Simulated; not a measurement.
# GaFe (P1): convergence with n extra bands

Aim: find how far n extra bands must go before the results for GaFe settle, at PBEsol. This setting moves, with any that are tied to it; all else stays.

Program: an electronic-structure code. These are calculated values, not measurements. Logs are shortened: lines on timing, memory, paths and dates and some standing lists are left out, and cuts for length are marked.

## (1) The cell of the first run

The typed cell holds 2 atoms: a = 2.748 Å, b = 2.748 Å, c = 4.031 Å, α = 90.00°, β = 90.00°, γ = 120.00°.

The cell comes from a database or a generator and needn't be the stable form of this composition.

The cell isn't the ideal one: atoms moved at random, drawn with an rms of 0.05 Å.

## (2) With n extra bands 1

File input.yaml:

```yaml
crystal:
  lattice:
    - [2.7481305258, 0.0, 0.0]
    - [-1.3740652629, 2.3799508482, 0.0]
    - [0.0, 0.0, 4.030782]
  atoms:
    - { symbol: Ga, position: [-0.002551, 0.009187, 0.497824] }
    - { symbol: Fe, position: [0.674484, 0.343355, 0.001232], spin: 3.0 }
hamiltonian:
  xc: pbesol
  pseudopotentials: { kind: paw, level: accurate }
magnetization:
  spin_polarized: true
kpoints:
  mp_grid: { grid: [8, 8, 5] }
scf:
  occupations: { method: fermi_dirac, width: 0.05 }
  n_extra_bands: 1
output:
  forces: true
  stress: true
  eigenvalues: true
```

Potentials or basis: built-in PAW earlier set.

Launch:

```
$ dft run input.yaml --threads 2 --pin off --max-ram 5632MiB --backend cpu --events-out ev --progress --plain --runs-dir out
```

Run time: 80 s. Hardware: 2 threads of Arm Neoverse V1, shared host; peak memory 1 GiB.

Results:

| Property | Result |
| --- | --- |
| Free energy | -12825.3816 eV |
| Pressure | -7.2 GPa |
| Largest force | 0.135 eV/Å |
| Band gap on the k mesh | none (metal or under the smearing width) |
| Net moment | 1.94 μB per cell |
| Absolute moment | 2.26 μB per cell |
| Site moments | Ga -0.06; Fe +2.08 μB |

## (3) With n extra bands 2

input.yaml, as its differences from that of step 2:

```diff
@@ -17,3 +17,3 @@
   occupations: { method: fermi_dirac, width: 0.05 }
-  n_extra_bands: 1
+  n_extra_bands: 2
 output:
```

Potentials or basis: built-in PAW earlier set.

Launch:

```
$ dft run input.yaml --threads 2 --pin off --max-ram 5632MiB --backend cpu --events-out ev --progress --plain --runs-dir out
```

Wall time 76 s (2 threads of Arm Neoverse V1, shared host); peak memory 1 GiB.

What came out:

```yaml
Free_energy: -12825.3816 eV
Pressure: -7.2 GPa
Largest_force: 0.135 eV/Å
Band_gap_on_the_k_mesh: none (metal or under the smearing width)
Net_moment: 1.94 μB per cell
Absolute_moment: 2.26 μB per cell
Site_moments: Ga -0.06; Fe +2.08 μB
```

## (4) With n extra bands 4

input.yaml, as its differences from that of step 3:

```diff
@@ -17,3 +17,3 @@
   occupations: { method: fermi_dirac, width: 0.05 }
-  n_extra_bands: 2
+  n_extra_bands: 4
 output:
```

Launch:

```
$ dft run input.yaml --threads 2 --pin off --max-ram 5632MiB --backend cpu --events-out ev --progress --plain --runs-dir out
```

Wall time 80 s (2 threads of Arm Neoverse V1, shared host); peak memory 1.1 GiB.

What came out:

```yaml
Free_energy: -12825.3816 eV
Pressure: -7.2 GPa
Largest_force: 0.135 eV/Å
Band_gap_on_the_k_mesh: none (metal or under the smearing width)
Net_moment: 1.94 μB per cell
Absolute_moment: 2.26 μB per cell
Site_moments: Ga -0.06; Fe +2.08 μB
```

## (5) With n extra bands 8

input.yaml, as its differences from that of step 4:

```diff
@@ -17,3 +17,3 @@
   occupations: { method: fermi_dirac, width: 0.05 }
-  n_extra_bands: 4
+  n_extra_bands: 8
 output:
```

Launch:

```
$ dft run input.yaml --threads 2 --pin off --max-ram 5632MiB --backend cpu --events-out ev --progress --plain --runs-dir out
```

Run time: 98 s. Hardware: 2 threads of Arm Neoverse V1, shared host; peak memory 1.2 GiB.

The run converged. Its results:

```
Free energy            : -12825.3816 eV
Pressure               : -7.2 GPa
Largest force          : 0.135 eV/Å
Band gap on the k mesh : none (metal or under the smearing width)
Net moment             : 1.94 μB per cell
Absolute moment        : 2.26 μB per cell
Site moments           : Ga -0.06; Fe +2.08 μB
```

## (6) With n extra bands 16

input.yaml, as its differences from that of step 5:

```diff
@@ -17,3 +17,3 @@
   occupations: { method: fermi_dirac, width: 0.05 }
-  n_extra_bands: 8
+  n_extra_bands: 16
 output:
```

Potentials or basis: built-in PAW earlier set.

Launch:

```
$ dft run input.yaml --threads 2 --pin off --max-ram 5632MiB --backend cpu --events-out ev --progress --plain --runs-dir out
```

It took 2.1 min on 2 threads of Arm Neoverse V1, shared host; peak memory 1.4 GiB.

It converged, with:

```yaml
Free_energy: -12825.3816 eV
Pressure: -7.2 GPa
Largest_force: 0.135 eV/Å
Band_gap_on_the_k_mesh: none (metal or under the smearing width)
Net_moment: 1.94 μB per cell
Absolute_moment: 2.26 μB per cell
Site_moments: Ga -0.06; Fe +2.08 μB
```

## (7) With n extra bands 32

input.yaml, as its differences from that of step 6:

```diff
@@ -17,3 +17,3 @@
   occupations: { method: fermi_dirac, width: 0.05 }
-  n_extra_bands: 16
+  n_extra_bands: 32
 output:
```

Potentials or basis: built-in PAW earlier set.

Launch:

```
$ dft run input.yaml --threads 2 --pin off --max-ram 5632MiB --backend cpu --events-out ev --progress --plain --runs-dir out
```

The log of the run:

```text
Warning: RAYON_NUM_THREADS=2 ignored (pool sized by the plan → 2); use --threads N
scf.n_extra_bands = 32 over 19 filled bands (N_el = 37.0): the run solves 51 bands
Engine: dft, aarch64-unknown-linux-gnu
Pseudopotentials: kind: paw, level: accurate
Pseudopotential: Ga, paw, valence charge 21, recommended cutoff 1300 eV (high), Ga.paw
Pseudopotential: Fe, paw, valence charge 16, recommended cutoff 950 eV (high), Fe.paw
Functional definition: PBEsol
  exchange = pbesol_x
  correlation = pbesol_c
Crystal: 2 atoms, lattice volume = 26.363 Å³
Basis set: ecut = 1300 eV, 2759 PW (Γ), exchange–correlation on 96×96×144 points (8 copies of the dense FFT grid, shifted against one another)
Bands: 51, of which v1, the nominal top of the filled ones, is band 19 counted from 1 (18 counted from 0)
Symmetry: 1 space group operations
Space group: P1 (ITA 1), of the structure as read, at distance tolerance 3.0e-5 Å
Magnetic group: BNS 1.1 (UNI 1), of the structure as read, at distance tolerance 3.0e-5 Å
k-points: 162 of 320 (time reversal used)
Non-local potential: Ga, projectors of the file, l = 0: 3, l = 1: 3, l = 2: 3, l = 3: 2
Non-local potential: Fe, projectors of the file, l = 0: 3, l = 1: 3, l = 2: 3, l = 3: 2
PAW form: soft (Blöchl's): semilocal exchange-correlation on the pseudo side does not see the compensation charge
PAW frozen core: Ga, regenerated for the run's functional, and the local potential with it (the file was generated under x = pbe(κ = 0.804, μ = 0.2195149727645171), c = pbe(β = 0.06672455060314922))
PAW frozen core: Fe, regenerated for the run's functional, and the local potential with it (the file was generated under x = pbe(κ = 0.804, μ = 0.2195149727645171), c = pbe(β = 0.06672455060314922))
PAW one-centre angular grid: Ga, 590 points (default); XC on 64 Gauss nodes
PAW one-centre angular grid: Fe, 590 points (default); XC on 64 Gauss nodes
[... 13 lines left out ...]
SCF iter   7: F=—  HF=-12825.381596 eV  |F-HF|=—  |Δ(HF+E_count)|=   2.73e-5  Δρ=2.26e-4 (↑1.81e-4 ↓2.26e-4)  dr2=9.61e-6  dr2_m=5.68e-6  M=1.944 μB ∫|m|=2.254 μB  β_m=0.68  ethr=2.65e-8  ⟨swp⟩=2.0  Hψ=22555  notcnv=0  defer=8217
SCF iter   8: F=—  HF=-12825.381597 eV  |F-HF|=—  |Δ(HF+E_count)|=   1.53e-6  Δρ=7.25e-5 (↑3.83e-5 ↓7.25e-5)  dr2=1.32e-6  dr2_m=5.02e-7  M=1.943 μB ∫|m|=2.254 μB  β_m=0.65  ethr=2.60e-8  ⟨swp⟩=2.6  Hψ=22098  notcnv=0  defer=8217
SCF iter   9: F=—  HF=-12825.381597 eV  |F-HF|=—  |Δ(HF+E_count)|=   1.24e-7  Δρ=3.48e-5 (↑3.01e-5 ↓3.48e-5)  dr2=3.13e-7  dr2_m=1.07e-7  M=1.943 μB ∫|m|=2.254 μB  β_m=0.67  ethr=3.58e-9  ⟨swp⟩=2.0  Hψ=19564  notcnv=0  defer=8217
SCF iter  10: F=—  HF=-12825.381597 eV  |F-HF|=—  |Δ(HF+E_count)|=   5.94e-8  Δρ=8.91e-6 (↑5.79e-6 ↓8.91e-6)  dr2=3.35e-8  dr2_m=7.78e-9  M=1.943 μB ∫|m|=2.254 μB  β_m=0.73  ethr=8.45e-10  ⟨swp⟩=2.2  Hψ=19603  notcnv=0  defer=8217
SCF iter  11: F=-12825.381597 eV  HF=-12825.381597 eV  |F-HF|=4.63e-8  |Δ(HF+E_count)|=   3.18e-8  Δρ=7.21e-6 (↑5.88e-6 ↓7.21e-6)  dr2=4.58e-8  dr2_m=1.20e-9  M=1.943 μB ∫|m|=2.254 μB  ethr=9.05e-11  ⟨swp⟩=9.3  Hψ=112990  notcnv=0
SCF 1 converged in 11 iterations: F = -12825.381597 eV  dr2 = 4.58e-8
SCF converged after 11 iterations
Magnetization: 1.9434 μB (19.4717 up, 17.5283 down)
Absolute magnetization: 2.2553 μB (∫|ρ↑−ρ↓|, with the PAW one-centre terms)
Spin contamination: 0.0676 ħ² per cell (⟨S²⟩ above its minimum at these occupations)
Per-site moments (μB) at R_I (Å): [(-0.06333803240187338, 1.047845623251241), (2.075158059603147, 1.047845623251241)]
Free energy (F): -12825.381597 eV
Harris-Foulkes:  -12825.381597 eV  (|F-HF|=4.63e-8)
Internal energy: -12825.365855 eV  (E = F + TS)
E sigma→0 (E₀):  -12825.373726 eV
Entropy (-TS):   -0.015741 eV (-7.871 meV/atom)
Fermi energy:    16.685507 eV
--- Per-component energies (eV) ---
  E_band       = -908.230422
  E_kinetic    = 1380.876925
  E_local      = -10681.486281  (includes V_loc(G=0)·N_el)
  E_nonlocal   = 2296.673262
  E_hartree    = 3802.509664
  E_xc         = -308.436670
  E_vxc        = -400.103604  (∫ρ·V_xc dr)
  E_paw        = -3249.527476  (= ΣΔE_a)
  E_vpaw       = -1109.217146  (= ΣTr[D̂ρ^β])
  E_aug_tail   = 0.000035  (compensation charges beyond the density's cutoff)
  E_ewald      = -6066.375342
  E_core_change = 0.400028  (= ΣΔE_core)
  E_smearing   = -0.015741  (= −TS)
  E_closure    = -0.000000  (closes the sum)
  Σ components = -12825.381597   (vs F -12825.381597, Δ=0.00e0)
--- Forces (eV/Å), atoms counted from 1 ---
  atom   1  Ga     0.06100735     0.00226757     0.12006254
  atom   2  Fe    -0.06100625    -0.00226739    -0.12005379
  max |Σ_I F_I| component: 8.74e-6 eV/Å
--- Stress (GPa, compression-positive) ---
       -6.433054      -0.258288       0.030039
       -0.258288      -6.389023       0.001039
        0.030041       0.001043      -8.800158
  P = ⅓ Tr σ = -7.2074 GPa (-72.074 kbar)
--- Band table (eV; the first three rows and the last of 324) ---
  k-point 0 ↑: bands = ["-126.6472", "-77.5746", "-77.5725", "-77.4763", "-71.1212", "-37.3593", "-37.2106", "-37.2053", "1.6694", "1.7242", "1.7245", "2.0088", "2.0123", "5.0348", "12.9082", "14.4126", "14.5544", "14.5601", "15.1613", "15.1672", "19.4864", "30.2979", "30.3828", "33.2402", "33.4462", "33.5370", "35.3633", "39.5601", "40.2616", "40.2777", "41.3033", "42.8545", "42.8593", "43.2017", "43.2774", "43.4909", "44.3654", "44.4554", "44.4673", "46.4924", "57.6819", "64.7817", "64.8984", "65.2082", "65.2454", "66.7997", "66.9712", "69.1725", "69.1845", "70.1181", "72.2664"]
  k-point 1 ↑: bands = ["-126.6472", "-77.5746", "-77.5725", "-77.4763", "-71.1212", "-37.3597", "-37.2106", "-37.2053", "1.6766", "1.7227", "1.7232", "2.0088", "2.0116", "5.3737", "11.7128", "14.0973", "14.5708", "14.5753", "15.1462", "15.1482", "21.7068", "30.4670", "30.5107", "33.3816", "33.7350", "33.7928", "34.7035", "37.0265", "39.2886", "39.3008", "39.5823", "40.0239", "40.0528", "42.7515", "45.3298", "45.3773", "47.4509", "47.5872", "47.6190", "49.7523", "58.5176", "59.5437", "59.5643", "61.6570", "61.7277", "64.9670", "69.6766", "72.1363", "72.2365", "73.3530", "73.3714"]
  k-point 2 ↑: bands = ["-126.6472", "-77.5746", "-77.5725", "-77.4764", "-71.1211", "-37.3605", "-37.2106", "-37.2053", "1.6881", "1.7205", "1.7211", "2.0086", "2.0104", "6.1681", "9.8219", "14.0061", "14.5990", "14.6018", "15.1159", "15.1205", "25.9636", "30.6933", "30.7248", "31.0736", "33.8078", "34.6307", "34.6696", "34.6875", "37.2775", "37.3090", "38.4398", "38.5061", "38.5264", "43.1816", "48.7902", "48.8478", "51.1623", "51.8121", "51.8422", "54.0908", "54.4540", "54.4680", "56.7600", "56.8264", "58.1210", "61.6069", "66.2872", "72.1776", "76.4385", "77.9537", "78.0039"]
  k-point 161 ↓: bands = ["-126.6512", "-77.5870", "-77.5816", "-77.4850", "-68.7441", "-35.1651", "-34.9762", "-34.8656", "1.4804", "1.6823", "1.9374", "2.0019", "2.0850", "11.6593", "12.6148", "14.2137", "15.7557", "16.7041", "16.7388", "18.2325", "19.1592", "21.4880", "25.7739", "28.6328", "30.4995", "30.9101", "33.0950", "33.9455", "37.9901", "39.3320", "44.2824", "46.3931", "48.7787", "51.0744", "51.2987", "52.1520", "52.4123", "55.4062", "55.4774", "57.4882", "57.6433", "60.1457", "63.1475", "63.6044", "65.8186", "66.2423", "66.3987", "66.7108", "67.8806", "69.1348", "72.0656"]
```

Run time: 3.1 min. Hardware: 2 threads of Arm Neoverse V1, shared host; peak memory 1.9 GiB.

What came out:

- Free energy: -12825.3816 eV
- Pressure: -7.2 GPa
- Largest force: 0.135 eV/Å
- Band gap on the k mesh: none (metal or under the smearing width)
- Net moment: 1.94 μB per cell
- Absolute moment: 2.26 μB per cell
- Site moments: Ga -0.06; Fe +2.08 μB

## (8) The series at a glance

```
n extra bands  energy less the tightest run, at zero smearing (meV/atom)  SCF cycles  CPU time (s)  peak memory (GiB)
            1                                                       0.00          12           160                  1
            2                                                       0.00          11           150                  1
            4                                                       0.00          11           160                1.1
            8                                                       0.00          11           190                1.2
           16                                                       0.00          11           250                1.4
           32                                                       0.00          11           370                1.9
```

Against the tightest run, the energy stays within 1 meV/atom from 1 on. The tightest run that finished is the yardstick and may itself not be fully converged.

Caveats: the PAW data sets come from PBE, with cores solved anew for the run's functional, which leaves a small shift of forces and pressure.
